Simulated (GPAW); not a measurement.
MgCdS2:

```
Cd S Mg
1.0
     3.80768    0.00000    0.00000
     0.00000    3.80768    0.00000
     0.00000    0.00000    5.38570
Cd S Mg
1 2 1
Direct
  0.00000 0.00000 0.00000
  0.50000 0.50000 0.00000
  0.00000 0.00000 0.50000
  0.50000 0.50000 0.50000
```

The cell comes from a database or a generator and needn't be the stable form of this composition.

- Program: GPAW 26.7.0
- Task: single point
- Functional: PBEsol
- Potentials or basis: PAW data sets generated in the run's folder for this functional
- Cutoff: 800 eV
- Basis: pw
- k mesh: 7 × 7 × 5
- Occupations: fermi-dirac, width 0.05 eV
- Spin: no spin polarisation

On this cell: pressure -3.3 GPa; largest force under 0.003 eV/Å; band gap on the k mesh 0.66 eV, indirect (least direct gap 1.27 eV).

The same run follows on a disturbed copy (atoms moved at random, drawn with an rms of 0.05 Å):

```
CELL_PARAMETERS angstrom
3.80768 0.00000 0.00000
0.00000 3.80768 0.00000
0.00000 0.00000 5.38570
ATOMIC_POSITIONS crystal
Cd 0.00410 0.99131 0.00424
S 0.49311 0.50764 0.00070
S 0.99878 0.99692 0.49120
Mg 0.49961 0.48946 0.50569
```

Task: What does the disturbed cell give?

Result: The energy moves by +4.7 meV/atom; pressure -3.1 GPa; largest force 0.330 eV/Å; band gap on the k mesh 0.68 eV, indirect (least direct gap 1.28 eV).

Forces in eV/Å, atoms in the order of the input:
```
Cd  -0.099  0.138 -0.166
S    0.129 -0.200 -0.116
S   -0.028  0.021  0.328
Mg  -0.001  0.041 -0.046
```

Stress tensor (GPa, compression positive):
```
-3.11 -0.16 -0.03
-0.16 -3.13  0.04
-0.03  0.04 -2.94
```

Caveats: an odd mesh through Γ misses points on the zone boundary, where band edges often lie.

Of two timed runs behind this (PBEsol single point; inputs of 4 atoms), the shorter took 42 s of wall time and the longer 2.9 min, on one thread of AMD EPYC 7R43 (Zen 3). The hosts were shared, so the times are rough.
